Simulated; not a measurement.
Set up this calculation, as the native input.

```yaml
Task: band structure
Functional: LDA
Potentials_or_basis: built-in PAW
Cutoff: "420 eV (not typed: the program's choice for these potentials)"
k_mesh: 7 × 7 × 5
Occupations: fermi-dirac, width 0.05 eV
Spin: no spin polarisation
Path: "[[\"X\", \"G\", \"Y\"], [\"L\", \"G\", \"Z\"], [\"N\", \"G\", \"M\"], [\"R\", \"G\"]]"
Points_for_each_segment_of_the_path: 10
```

Crystal: Nb2O5.

```xyz
7
Lattice="3.0911 -2.6263 0.0000 3.0911 2.6263 0.0000 -2.8002 0.0000 5.1307" Properties=species:S:1:pos:R:3 pbc="T T T"
Nb    0.3465    0.2069    1.5139
Nb    3.0355    0.2069    3.6169
O     2.5758    1.1251    1.8149
O     4.9876    0.3203    0.1850
O    -1.6056    0.3203    4.9458
O     0.8062    1.1251    3.3158
O     1.6910   -1.1406    2.5654
```

The cell comes from a database or a generator and needn't be the stable form of this composition.

These files were run (other wordings do the same):

input.yaml

```yaml
crystal:
  lattice:
    - [3.091102, -2.626306, 0.0]
    - [3.091102, 2.626306, 0.0]
    - [-2.800159, 0.0, 5.130743]
  atoms:
    - { symbol: Nb, position: [0.150302, 0.229092, 0.295059] }
    - { symbol: Nb, position: [0.770908, 0.849698, 0.704941] }
    - { symbol: O, position: [0.362684, 0.791066, 0.353734] }
    - { symbol: O, position: [0.762114, 0.88408, 0.036049] }
    - { symbol: O, position: [0.11592, 0.237886, 0.963951] }
    - { symbol: O, position: [0.208934, 0.637316, 0.646266] }
    - { symbol: O, position: [0.71714, 0.28286, 0.5] }
hamiltonian:
  xc: lda
  pseudopotentials: { kind: paw }
kpoints:
  mp_grid: { grid: [7, 7, 5] }
  band_path:
    path:
      - [[0.0, -0.5, 0.5], [0.0, 0.0, 0.0], [-0.5, 0.0, 0.0]]
      - [[-0.5, -0.5, 0.5], [0.0, 0.0, 0.0], [0.5, 0.0, -0.5]]
      - [[0.5, -0.5, 0.0], [0.0, 0.0, 0.0], [0.0, 0.0, -0.5]]
      - [[0.0, -0.5, 0.0], [0.0, 0.0, 0.0]]
    npoints: 10
scf:
  occupations: { method: fermi_dirac, width: 0.05 }
  n_extra_bands: 17
output:
  forces: true
  stress: true
  eigenvalues: true
  fatbands: false
```

Potentials or basis: built-in PAW.

Launch:

```sh
$ dft run input.yaml --threads 4 --pin off --max-ram 11264MiB --backend cpu --events-out ev --progress --plain --runs-dir out
```

Results of the run:

The pressure is -16.7 GPa and the largest force is 1.134 eV/Å. The band gap on the k mesh is 1.87 eV, indirect (least direct gap 2.36 eV). The band gap along the path is 1.82 eV, indirect (least direct gap 2.36 eV).

Caveat: the k mesh misses the band edges, so the gap on the mesh is wider than the one along the path; so large a pressure means that the cell lies far from this level's equilibrium, or that cutoff or potentials fall short; the pressure holds a Pulay correction of +1.0 GPa for the finite cutoff; the PAW data sets come from PBE, with cores solved anew for the run's functional, which leaves a small shift of forces and pressure; forces of over 1 eV/Å show positions far from the minimum, so gaps and moduli don't describe the material at rest.

It took 15 s on 4 threads of Arm Neoverse V1, with other jobs on the host, peak memory 0.48 GiB.
